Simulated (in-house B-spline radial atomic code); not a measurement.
# Md⁸⁴⁺: excited configurations

How much energy does it take to promote electrons of Md⁸⁴⁺ to other shells? Each configuration is solved by itself and compared with the reference.

The numbers are computed with in-house B-spline radial atomic code version 1 (Dirac-Hartree-Fock, average of configuration, Fermi nucleus, basis-set limit), except any that are marked as measured or tabulated.

## Step 1: The atom as given

```
element       : mendelevium (Z = 101)
charge        : +84
electrons     : 17
configuration : [Ne] 3s2 3p5
Hamiltonian   : Dirac-Coulomb
nucleus       : Fermi, rms radius 5.892 fm
```

The outer shells:

[Ne] 3s2 3p5
```
[Ne] core
3s [↑↓]
3p [↑↓][↑↓][↑ ]
```

The boxes draw the filling by Hund's rule, which heavy ions in jj coupling don't follow; these runs average over all states of the configuration.

Settings of the run:

```ini
Z = 101
electrons = 17.0
configuration = [Ne] 3s2 3p5
hamiltonian = dirac
method = hf
spin_polarised = False
nucleus = fermi
rms_radius = 5.892056891708521
mass_number = 258
atomic_mass = 258.098433634
speed_of_light = 137.035999084
```

This reference run was done before. Its total energy is -26278.344847 hartree, and its levels are (the highest eight at most):

```tsv
orbital	occupation	energy (eV)	<r> (bohr)
1s1/2	2	-154787.5	0.01181
2s1/2	2	-36450.7	0.04822
2p1/2	2	-35575.3	0.03849
2p3/2	4	-29303.7	0.04968
3s1/2	2	-14369.9	0.1206
3p1/2	1.66667	-14029.2	0.1119
3p3/2	3.33333	-12339.9	0.1290
```

## Step 2: Run with [Ne] 3s1 3p5 3d1

Changes to the settings of step 1:

```diff
@@ -2,3 +2,3 @@
 electrons = 17.0
-configuration = [Ne] 3s2 3p5
+configuration = [Ne] 3s1 3p5 3d1
 hamiltonian = dirac
```

Results of the run (chosen fields of its result record, rounded):

```text
{
  "status": "converged",
  "iterations": 7,
  "energy [hartree]": {"total": -26182.567859, "kinetic": 35980.9213052, "nuclear": -64040.4347706, "coulomb": 2125.0123563, "exact_exchange": -248.066750033},
  "breit [hartree]": {"gaunt": 47.55587, "retardation": -4.332228, "frequency_dependence": -1.469676},
  "qed [hartree]": {"self_energy": 49.89957, "uehling": -14.62231, "wichmann_kroll": 0.8578283},
  "recoil [hartree]": 0.03577653,
  "total_with_corrections [hartree]": -26104.6430364,
  "orbitals [hartree, bohr; first row names the columns]": [
    ["name", "occ", "eps", "<r>"],
    ["1s1/2", 2.0, -5689.3059, 0.011806],
    ["2s1/2", 2.0, -1338.8841, 0.048252],
    ["2p1/2", 2.0, -1307.262, 0.038485],
    ["2p3/2", 4.0, -1076.5617, 0.049675],
    ["3s1/2", 1.0, -528.21018, 0.12057],
    ["3p1/2", 1.6667, -514.98192, 0.11192],
    ["3p3/2", 3.3333, -452.89331, 0.12904],
    ["3d3/2", 0.4, -439.79153, 0.10928],
    ["3d5/2", 0.6, -427.3287, 0.1142]
  ],
  "sum_r [bohr^k]": {"-1": 634.3774, "1": 1.245269, "2": 0.1422083},
  "energy_minus_base [hartree]": 95.7769879,
  "energy_minus_base_with_corrections [hartree]": 94.7256207
}
```

Run time: 0.39 s. Hardware: 1 thread, shared host.

energy_minus_base is the energy less that of the reference run.

## Step 3: [Ne] 3s1 3p5 6g1

Changes to the settings of step 2:

```diff
@@ -2,3 +2,3 @@
 electrons = 17.0
-configuration = [Ne] 3s1 3p5 3d1
+configuration = [Ne] 3s1 3p5 6g1
 hamiltonian = dirac
```

From the record:

```text
{
  "status": "converged",
  "iterations": 7,
  "energy [hartree]": {"total": -25851.4628651, "kinetic": 35638.1648959, "nuclear": -63264.0099656, "coulomb": 2018.65827545, "exact_exchange": -244.276070961},
  "breit [hartree]": {"gaunt": 47.10041, "retardation": -4.23746, "frequency_dependence": -1.466804},
  "qed [hartree]": {"self_energy": 49.90386, "uehling": -14.62751, "wichmann_kroll": 0.8581342},
  "recoil [hartree]": 0.03583483,
  "total_with_corrections [hartree]": -25773.8964016,
  "orbitals [hartree, bohr; first row names the columns]": [
    ["name", "occ", "eps", "<r>"],
    ["1s1/2", 2.0, -5697.0688, 0.011806],
    ["2s1/2", 2.0, -1346.1854, 0.048224],
    ["2p1/2", 2.0, -1314.7199, 0.038461],
    ["2p3/2", 4.0, -1083.7775, 0.049627],
    ["3s1/2", 1.0, -533.10694, 0.1202],
    ["3p1/2", 1.6667, -520.06888, 0.11154],
    ["3p3/2", 3.3333, -457.49235, 0.12853],
    ["6g7/2", 0.44444, -101.34521, 0.50975],
    ["6g9/2", 0.55556, -101.01134, 0.51213]
  ],
  "sum_r [bohr^k]": {"-1": 626.6902, "1": 1.6411, "2": 0.4212622},
  "energy_minus_base [hartree]": 426.881982,
  "energy_minus_base_with_corrections [hartree]": 425.472256
}
```

It took 0.46 s on 1 thread, shared host.

## Step 4: Run with [Ne] 3s2 3p4 6s1

Changes to the settings of step 3:

```diff
@@ -2,3 +2,3 @@
 electrons = 17.0
-configuration = [Ne] 3s1 3p5 6g1
+configuration = [Ne] 3s2 3p4 6s1
 hamiltonian = dirac
```

From the record:

```text
{
  "status": "converged",
  "iterations": 7,
  "energy [hartree]": {"total": -25919.3116788, "kinetic": 35865.3790394, "nuclear": -63558.3334987, "coulomb": 2021.79672761, "exact_exchange": -248.153947145},
  "breit [hartree]": {"gaunt": 47.04762, "retardation": -4.206235, "frequency_dependence": -1.403809},
  "qed [hartree]": {"self_energy": 50.74121, "uehling": -14.90745, "wichmann_kroll": 0.872918},
  "recoil [hartree]": 0.03658191,
  "total_with_corrections [hartree]": -25841.1308429,
  "orbitals [hartree, bohr; first row names the columns]": [
    ["name", "occ", "eps", "<r>"],
    ["1s1/2", 2.0, -5696.8639, 0.011806],
    ["2s1/2", 2.0, -1346.4456, 0.048188],
    ["2p1/2", 2.0, -1314.5025, 0.038466],
    ["2p3/2", 4.0, -1083.6394, 0.049632],
    ["3s1/2", 2.0, -532.39664, 0.12027],
    ["3p1/2", 1.3333, -520.52394, 0.11157],
    ["3p3/2", 2.6667, -458.08536, 0.1285],
    ["6s1/2", 1.0, -115.10111, 0.55265]
  ],
  "sum_r [bohr^k]": {"-1": 629.6111, "1": 1.680066, "2": 0.4679524},
  "energy_minus_base [hartree]": 359.033168,
  "energy_minus_base_with_corrections [hartree]": 358.237814
}
```

Run time: 0.27 s. Hardware: 1 thread, shared host.

## Step 5: [He] 2s2 2p5 3s2 3p5 5s1

Changes to the settings of step 4:

```diff
@@ -2,3 +2,3 @@
 electrons = 17.0
-configuration = [Ne] 3s2 3p4 6s1
+configuration = [He] 2s2 2p5 3s2 3p5 5s1
 hamiltonian = dirac
```

From the record:

```text
{
  "status": "converged",
  "iterations": 15,
  "energy [hartree]": {"total": -25296.376925, "kinetic": 35084.0328087, "nuclear": -62063.4800595, "coulomb": 1912.66858346, "exact_exchange": -229.598257717},
  "breit [hartree]": {"gaunt": 44.14041, "retardation": -3.918767, "frequency_dependence": -1.250209},
  "qed [hartree]": {"self_energy": 50.36171, "uehling": -14.90127, "wichmann_kroll": 0.8716045},
  "recoil [hartree]": 0.03674471,
  "total_with_corrections [hartree]": -25221.0367013,
  "orbitals [hartree, bohr; first row names the columns]": [
    ["name", "occ", "eps", "<r>"],
    ["1s1/2", 2.0, -5710.5699, 0.011801],
    ["2s1/2", 2.0, -1352.9081, 0.048066],
    ["2p1/2", 1.6667, -1254.3803, 0.035771],
    ["2p3/2", 3.3333, -1023.9471, 0.046614],
    ["3s1/2", 2.0, -534.4205, 0.11982],
    ["3p1/2", 1.6667, -591.93188, 0.11359],
    ["3p3/2", 3.3333, -526.96709, 0.13075],
    ["5s1/2", 1.0, -170.60864, 0.37263]
  ],
  "sum_r [bohr^k]": {"-1": 614.8109, "1": 1.572157, "2": 0.295816},
  "energy_minus_base [hartree]": 981.967922,
  "energy_minus_base_with_corrections [hartree]": 978.331956
}
```

Wall time 0.54 s (1 thread, shared host).

## Step 6: Configuration [Ne] 3s2 3p4 6p1

Changes to the settings of step 5:

```diff
@@ -2,3 +2,3 @@
 electrons = 17.0
-configuration = [He] 2s2 2p5 3s2 3p5 5s1
+configuration = [Ne] 3s2 3p4 6p1
 hamiltonian = dirac
```

From the record:

```text
{
  "status": "converged",
  "iterations": 7,
  "energy [hartree]": {"total": -25913.409947, "kinetic": 35845.7364491, "nuclear": -63532.2809918, "coulomb": 2021.20576872, "exact_exchange": -248.071172962},
  "breit [hartree]": {"gaunt": 47.06755, "retardation": -4.211812, "frequency_dependence": -1.410503},
  "qed [hartree]": {"self_energy": 50.66545, "uehling": -14.88151, "wichmann_kroll": 0.8715645},
  "recoil [hartree]": 0.0364909,
  "total_with_corrections [hartree]": -25835.2727185,
  "orbitals [hartree, bohr; first row names the columns]": [
    ["name", "occ", "eps", "<r>"],
    ["1s1/2", 2.0, -5696.8824, 0.011806],
    ["2s1/2", 2.0, -1346.454, 0.04819],
    ["2p1/2", 2.0, -1314.5366, 0.038466],
    ["2p3/2", 4.0, -1083.6746, 0.049632],
    ["3s1/2", 2.0, -532.42005, 0.12028],
    ["3p1/2", 1.3333, -520.57371, 0.11156],
    ["3p3/2", 2.6667, -458.1349, 0.1285],
    ["6p1/2", 0.33333, -113.69162, 0.54784],
    ["6p3/2", 0.66667, -106.95329, 0.58328]
  ],
  "sum_r [bohr^k]": {"-1": 629.3525, "1": 1.698893, "2": 0.4931769},
  "energy_minus_base [hartree]": 364.9349,
  "energy_minus_base_with_corrections [hartree]": 364.095939
}
```

Run time: 0.3 s. Hardware: 1 thread, shared host.

## Step 7: The excitation energies

| net move | configuration | energy above the reference (eV) | with Breit, QED, recoil (eV) | largest <r> (bohr) |
| --- | --- | --- | --- | --- |
| 3s → 3d | [Ne] 3s1 3p5 3d1 | 2606.22 | 2577.62 | 0.129 |
| 3p → 6s | [Ne] 3s2 3p4 6s1 | 9769.79 | 9748.15 | 0.553 |
| 3p → 6p | [Ne] 3s2 3p4 6p1 | 9930.38 | 9907.56 | 0.583 |
| 3s → 6g | [Ne] 3s1 3p5 6g1 | 11616.1 | 11577.7 | 0.512 |
| 2p → 5s | [He] 2s2 2p5 3s2 3p5 5s1 | 26720.7 | 26621.8 | 0.373 |

Quantum defects of the promoted electron, δ = n − ζ/√(−2ε) with ζ = 85 and ε its orbital energy in hartree:

| promotion | δ |
| --- | --- |
| 3p → 6s | 0.398 |
| 3p → 6p | 0.248 |
| 3s → 6g | 0.024 |
| 2p → 5s | 0.398 |

The lowest of them is 3s → 3d at 2606.22 eV and the highest 2p → 5s at 26720.7 eV. 1 of them lies more than 2 % above the ionisation threshold that Koopmans' theorem gives (12339.9 eV), where such states can decay by emitting an electron. Of those tabulated, the defect is largest for 5s (0.40) and least for 6g (0.02); at this charge much of the defect is relativistic. Two partly filled shells share a symmetry and can mix in the average, which may lower the energy, for: 3p → 6p; 2p → 5s. These are averages over configurations, without correlation, not spectroscopic levels.
